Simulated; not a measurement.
# PbO: response to strain, part 2 of 2

PbO is deformed so: equal xy, yz and zx engineering shear strains of +2 %. What stress and forces result, by LAPW, PAW and all-electron datasets made for the crystal?

DFT LDA; a database cell (COD). «Crystal datasets» are all-electron PAW datasets made for this crystal.

## 5. All-electron PAW on datasets made for the crystal

input.yaml reads:

```yaml
crystal:
  lattice:
    - [3.9744, 0.039744, 0.039744]
    - [0.039744, 3.9744, 0.039744]
    - [0.05022, 0.05022, 5.022]
  atoms:
    - { symbol: Pb, position: [0.0, 0.5, 0.2351] }
    - { symbol: Pb, position: [0.5, 0.0, 0.7649] }
    - { symbol: O, position: [0.0, 0.0, 0.0] }
    - { symbol: O, position: [0.5, 0.5, 0.0] }
kpoints:
  mp_grid: { grid: [7, 7, 6] }
scf:
  occupations: { method: fermi_dirac, width: 0.03 }
hamiltonian:
  xc: lda
  pseudopotentials: { kind: all_electron, datasets: crystal }
output:
  forces: true
  stress: true
  eigenvalues: true
  efg: { contact_densities: true }
```

On the command line:

```bash
> dft run input.yaml --threads 1 --pin off --max-ram 4096MiB --backend cpu --events-out ev --progress --plain --runs-dir out
```

Output:

```text
hamiltonian.pseudopotentials.datasets: crystal makes datasets for this crystal and solves the spheres of its atoms anew in each pass: cutoff 340.0 eV, the density's 1360.0 eV; for an error of 0.50 meV an atom under PBE, 2.0 meV for the cell; an energy difference from a run of another recipe may be off by several times the error for the cell, under r2SCAN by more, where some 0.1 meV an atom stays at smaller errors; O in spheres of 1.032 Å, 6 of its electrons in bands; Pb in spheres of 1.254 Å, 14 of its electrons in bands, 8 on its site; only band paths and densities of states list, in semicore columns, the levels of the semicore shells that are solved separately: 5s of Pb, 5p of Pb
Pb: output.efg is read without spin–orbit coupling, which moves field gradients at and beside such atoms by some per cent and up to a factor of two; PAW files take it under magnetization.noncollinear and magnetization.spin_orbit
Engine: dft
Pseudopotentials: kind: all_electron
Pseudopotential: Pb, paw, valence charge 22, recommended cutoff 340 eV (normal), Koelling and Harmon's equation, gaussian nucleus
Pseudopotential: O, paw, valence charge 6, recommended cutoff 340 eV (normal), Koelling and Harmon's equation, gaussian nucleus
Functional definition: SPW92
  exchange = slater_x
  correlation = pw_c
Crystal: 4 atoms, lattice volume = 79.303 Å³
Basis set: ecut = 340 eV, 1139 PW (Γ)
Bands: 24, of which v1, the nominal top of the filled ones, is band 20 counted from 1 (19 counted from 0)
Symmetry: 4 space group operations
Space group: C2/m (ITA 12), of the structure as read, at distance tolerance 4.3e-5 Å
k-points: 88 of 294
Non-local potential: Pb, projectors of the file, l = 0: 1, l = 1: 1, l = 2: 2
Non-local potential: O, projectors of the file, l = 0: 1, l = 1: 2
PAW form: soft (Blöchl's): semilocal exchange-correlation on the pseudo side does not see the compensation charge
PAW one-centre angular grid: Pb, 590 points (default); XC on its mesh's 1779 points in the sphere
PAW one-centre angular grid: O, 110 points (default); XC on its mesh's 1955 points in the sphere
Initial density: superposition of atomic densities (neutral atoms: chi_scale 0, normalization atom)
Initial wavefunctions: pseudopotential atomic-orbital guess
Functional: x = slater, c = lda
iter 1 solved again at ethr=4.24e-2 eV; its pass at ethr=1.00e-1 eV (dr2=1.69e1 eV) is discarded
SCF iter   1: F=—  HF=-1139601.482212 eV  |F-HF|=—  |Δ(HF+E_count)|=         —  Δρ=1.31e-1  dr2=1.69e1  ethr=4.24e-2  ⟨swp⟩=2.0  Hψ=9630  notcnv=0
preconditioner: auto → Resta (q_TF=auto, 2.434 Å⁻¹)  ε∞=3.8  [insulator: Δε(μ)=3.149 eV  Ē_g=15.675 eV  σ=0.030 eV  W_gap=1.00  n_scr=18 (ndim 8)  ℏωp=26.4 eV  f_vac=0.000  D(μ)=0.00/eV (n_scr^D=0)  ε∞_Penn≈3.8]
iter 2 solved again at ethr=3.34e-3 eV; its pass at ethr=4.23e-2 eV (dr2=1.33e0 eV) is discarded
SCF iter   2: F=—  HF=-1139597.878428 eV  |F-HF|=—  |Δ(HF+E_count)|=    3.60e0  Δρ=5.95e-2  dr2=1.37e0  ethr=3.34e-3  ⟨swp⟩=2.4  Hψ=9469  notcnv=0  defer=11
SCF iter   3: F=—  HF=-1139597.459657 eV  |F-HF|=—  |Δ(HF+E_count)|=   4.19e-1  Δρ=1.89e-2  dr2=3.23e-1  ethr=3.34e-3  ⟨swp⟩=3.2  Hψ=5111  notcnv=0  defer=6
SCF iter   4: F=—  HF=-1139597.354018 eV  |F-HF|=—  |Δ(HF+E_count)|=   1.06e-1  Δρ=6.73e-3  dr2=2.48e-2  ethr=8.08e-4  ⟨swp⟩=3.2  Hψ=4876  notcnv=0  defer=9
SCF iter   5: F=—  HF=-1139597.351822 eV  |F-HF|=—  |Δ(HF+E_count)|=   2.20e-3  Δρ=1.52e-3  dr2=1.12e-3  ethr=6.19e-5  ⟨swp⟩=3.2  Hψ=5130  notcnv=0  defer=12
SCF iter   6: F=—  HF=-1139597.354248 eV  |F-HF|=—  |Δ(HF+E_count)|=   2.43e-3  Δρ=6.50e-4  dr2=4.82e-4  ethr=2.79e-6  ⟨swp⟩=3.3  Hψ=5423  notcnv=0  defer=8
SCF iter   7: F=—  HF=-1139597.354180 eV  |F-HF|=—  |Δ(HF+E_count)|=   6.79e-5  Δρ=1.96e-4  dr2=4.26e-5  ethr=1.20e-6  ⟨swp⟩=3.0  Hψ=4029  notcnv=0  defer=3
SCF iter   8: F=—  HF=-1139597.354177 eV  |F-HF|=—  |Δ(HF+E_count)|=   2.94e-6  Δρ=3.58e-5  dr2=1.48e-6  ethr=1.06e-7  ⟨swp⟩=3.0  Hψ=4323  notcnv=0  defer=3
SCF iter   9: F=—  HF=-1139597.354177 eV  |F-HF|=—  |Δ(HF+E_count)|=   7.64e-8  Δρ=1.50e-5  dr2=2.47e-7  ethr=3.70e-9  ⟨swp⟩=3.1  Hψ=4583  notcnv=0  defer=2
SCF iter  10: F=-1139597.354177 eV  HF=-1139597.354177 eV  |F-HF|=7.68e-9  |Δ(HF+E_count)|=   4.61e-8  Δρ=2.85e-6  dr2=1.05e-8  ethr=6.16e-10  ⟨swp⟩=3.0  Hψ=4108  notcnv=0  defer=2
SCF 1 converged in 10 iterations: F = -1139597.354180 eV  dr2 = 1.05e-8
  Residual-converged pass: ⟨swp⟩=3.4  Hψ=4836  notcnv=0  max |occ|·‖R‖ = 6.6e-6 eV (tolerance 6.7e-6 eV)  dr2=9.66e-9  dr2_onsite=1.84e-9  max |Δocc| = 1.5e-15
SCF converged after 10 iterations
Free energy (F): -1139597.354180 eV
Harris-Foulkes:  -1139597.354180 eV  (|F-HF|=7.68e-9)
Internal energy: -1139597.354180 eV  (E = F + TS)
E sigma→0 (E₀):  -1139597.354180 eV
Past the cutoff: the bands carry plane waves up to 1.75 times it, of which those up to 1.5 times it add -0.000183 eV an atom, each by itself; the spheres take 0.000373 eV an atom off the energy for waves past 1.75 times it
By the cutoff:   a pressure is off by up to 0.008 GPa (1.2 times the spheres' own share and the shells' term, over an atom's volume, and 0.004 GPa: a bound that held against runs at twice the plane waves)
Past the cutoffs: a stress includes 0.0028 GPa for waves and charges beyond them, in addition to the slope of what the spheres take
In the spheres:  the bands' charges fall short by 4.0e-6 e at most (sound up to 1e-3), those of shells solved beside the bands by 1.3e-7 e (sound up to 5e-4)
Fermi energy:    12.493755 eV
--- Per-component energies (eV) ---
  The terms above E_closure are by the made datasets' own strengths, without shells solved beside the bands.
--- Forces (eV/Å), atoms counted from 1 ---
  atom   1  Pb    -0.11928641    -0.11928641    -0.14922356
  atom   2  Pb     0.11928641     0.11928641     0.14922356
  atom   3  O     -0.07140177     0.07140177    -0.00000000
  atom   4  O      0.07140177    -0.07140177     0.00000000
  max |Σ_I F_I| component: 1.39e-17 eV/Å
--- Stress (GPa, compression-positive) ---
       -1.855179      -1.176562      -0.812058
       -1.176562      -1.855179      -0.812058
       -0.812058      -0.812058      -1.414758
  P = ⅓ Tr σ = -1.7084 GPa (-17.084 kbar)
  It holds what live shells' own plane waves past their cutoff add
--- PAW observables at the nuclei: V_zz in 10²¹ V/m², potentials from the cell's mean, atoms counted from 1 ---
  atom   1  Pb V_zz =   -22.022458   η = 0.0421   by run symmetry: allowed
            electrostatic potential = -17472.804743 V   contact ρ = 16457243.209458 e/Å³
  atom   2  Pb V_zz =   -22.022458   η = 0.0421   by run symmetry: allowed
            electrostatic potential = -17472.804743 V   contact ρ = 16457243.209458 e/Å³
  atom   3  O  V_zz =    +0.702879   η = 0.2114   by run symmetry: allowed
            electrostatic potential = -624.449341 V   contact ρ = 2128.008304 e/Å³
  atom   4  O  V_zz =    +0.702879   η = 0.2114   by run symmetry: allowed
            electrostatic potential = -624.449341 V   contact ρ = 2128.008304 e/Å³
--- Band table (eV; the first three rows and the last of 88) ---
  k-point 0: bands = ["-6.4334", "-5.8997", "-4.1439", "-4.1204", "-4.0587", "-4.0546", "-3.9587", "-3.9000", "-3.8853", "-3.8771", "-3.8493", "-2.3828", "4.4905", "5.1294", "7.4130", "7.4392", "9.9623", "10.0595", "10.1919", "11.7559", "14.0837"]
  k-point 1: bands = ["-6.4269", "-5.8955", "-4.1322", "-4.1103", "-4.0629", "-4.0476", "-3.9531", "-3.9113", "-3.8995", "-3.8808", "-3.8561", "-2.3795", "3.8625", "5.9289", "7.4515", "7.4791", "9.9566", "10.0496", "10.1854", "11.6168", "13.8528"]
  k-point 2: bands = ["-6.4136", "-5.8871", "-4.1033", "-4.0852", "-4.0794", "-4.0228", "-3.9394", "-3.9390", "-3.9335", "-3.8903", "-3.8721", "-2.3728", "3.2891", "6.9216", "7.5392", "7.5618", "9.9428", "10.0302", "10.1703", "11.1717", "13.6145"]
  k-point 87: bands = ["-6.0731", "-6.0398", "-4.0139", "-3.9910", "-3.9630", "-3.9424", "-3.9336", "-3.9274", "-3.9049", "-3.9032", "-3.0134", "-2.9086", "3.4583", "3.7119", "7.5892", "7.8715", "9.5177", "9.8941", "10.5664", "10.6161", "15.2292"]
```

Wall time 23 s (1 thread of Intel Xeon Platinum 8488C (Sapphire Rapids), shared host); peak memory 0.93 GiB.

In short: pressure -1.71 GPa; gap on the k mesh 1.42 eV; largest force 0.225 eV/Å; Vzz Pb1 -22.02 (η = 0.04), O3 0.70 (η = 0.21) (10²¹ V/m²).

## 6. Side by side

Stress (GPa, compression positive):

```
          method     xx     yy     zz     yz     xz     xy
            LAPW  -1.85  -1.85  -1.41  -0.81  -0.81  -1.18
             PAW  -1.90  -1.90  -1.44  -0.81  -0.81  -1.18
crystal datasets  -1.86  -1.86  -1.41  -0.81  -0.81  -1.18
```

Forces (eV/Å):

```
atom  LAPW x  LAPW y  LAPW z   PAW x   PAW y   PAW z  crystal datasets x  crystal datasets y  crystal datasets z
 Pb1  -0.119  -0.119  -0.150  -0.119  -0.119  -0.155              -0.119              -0.119              -0.149
 Pb2   0.119   0.119   0.150   0.119   0.119   0.155               0.119               0.119               0.149
  O3  -0.071   0.071   0.000  -0.071   0.071   0.000              -0.071               0.071               0.000
  O4   0.071  -0.071   0.000   0.071  -0.071   0.000               0.071              -0.071               0.000
```

| method | pressure (GPa) | gap on the k mesh (eV) | largest force (eV/Å) | Vzz Pb1 (10²¹ V/m²) | Vzz O3 (10²¹ V/m²) | SCF cycles, by the record's count |
| --- | --- | --- | --- | --- | --- | --- |
| LAPW | -1.71 | 1.42 | 0.225 | – | – | 10 |
| PAW | -1.75 | 1.43 | 0.229 | -22.44 | 0.71 | 7 |
| crystal datasets | -1.71 | 1.42 | 0.225 | -22.02 | 0.70 | 10 |

## 7. Summary of results

This closing draws on all 2 parts.

```
                                 quantity                                              value
                                 pressure  LAPW -1.71, PAW -1.75, crystal datasets -1.71 GPa
largest shear or deviatoric stress (LAPW)                                           1.18 GPa
```

In words: The largest part of the stress beyond the pressure is 1.18 GPa in size, in the xy component; the atoms are carried along and not relaxed. No run of the undeformed cell stands beside it, so pressure and stress hold what the given cell had before the change, as far as its symmetry allows. PAW: stress within 0.05 GPa of LAPW, forces within 6 meV/Å. Crystal datasets: stress within 0.01 GPa of LAPW, forces within 1 meV/Å. Spin-orbit coupling is left out, though the cell holds Pb; in elements this heavy it can shift bands and gaps by tenths of an eV.

The gaps are Kohn-Sham values of a semilocal functional, not quasiparticle or optical gaps. Such gaps usually fall short of the measured ones; spin-orbit coupling, left out here, narrows gaps with Pb, so the two errors partly cancel.
